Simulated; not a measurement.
The system is FeI2.

```xyz
3
Lattice="4.0400 0.0000 0.0000 -2.0200 3.4987 0.0000 0.0000 0.0000 6.7500" Properties=species:S:1:pos:R:3 pbc="T T T"
I     2.0200    1.1662    5.0625
I     0.0000    2.3325    1.6875
Fe    0.0000    0.0000    0.0000
```

* Program: an electronic-structure code
* Task: relaxation of cell and atoms
* Functional: BLYP
* Dispersion: D3(BJ)
* Potentials or basis: built-in PAW
* Cutoff: 420 eV (not typed: the program's choice for these potentials)
* k mesh: 8 × 8 × 4
* Occupations: fermi-dirac, width 0.05 eV
* Spin: collinear spin, ferromagnetic start
* Starting moments: [0.0, 0.0, 3.0] μB

At the start: volume 31.80 Å³/atom.

Problem. How do energy, volume and symmetry change on relaxing?

Solution. It ends after 10 steps and the volume is 29.79 Å³/atom (-6.3 %); space group P-3m1 (No. 164, to 0.05 Å); moment 4.00 μB per cell.

Step by step:
```csv
step,energy change (eV),largest force (eV/Å),volume (Å³)
1,0.0000,0.3750,95.41
2,-0.0054,2.7982,90.38
3,-0.0203,0.4007,92.57
4,-0.0282,0.2292,93.36
5,-0.0426,0.1375,91.57
6,-0.0548,0.0656,88.96
7,-0.0560,0.0266,89.54
8,-0.0563,0.0089,89.36
9,-0.0564,0.0026,89.36
10,-0.0552,0.0026,89.36
```

Final structure:
```cif
data_structure
_symmetry_space_group_name_H-M 'P 1'
_symmetry_Int_Tables_number 1
_cell_length_a 3.9768
_cell_length_b 3.9768
_cell_length_c 6.5243
_cell_angle_alpha 90.000
_cell_angle_beta 90.000
_cell_angle_gamma 120.000
_cell_volume 89.36
loop_
_atom_site_label
_atom_site_type_symbol
_atom_site_fract_x
_atom_site_fract_y
_atom_site_fract_z
_atom_site_occupancy
I1 I 0.66667 0.33333 0.74951 1
I2 I 0.33333 0.66667 0.25049 1
Fe1 Fe 0.00000 0.00000 0.00000 1
```

Caveat: the plane-wave basis is chosen anew once the cell has moved, so the energies of steps on either side of that aren't comparable; the PAW data sets come from PBE, with cores solved anew for the run's functional, which leaves a small shift of forces and pressure.

Cost: the BLYP+D3(BJ) cell relaxation behind this (3 atoms in its input) took 93 s on 2 threads of Arm Neoverse V1, with a peak memory of 0.52 GiB. Launch command: `dft run input.yaml --threads 2 --pin off --max-ram 5632MiB --backend cpu --events-out ev --progress --plain --runs-dir out`. The host was shared, so the time is rough. The program was a development build.
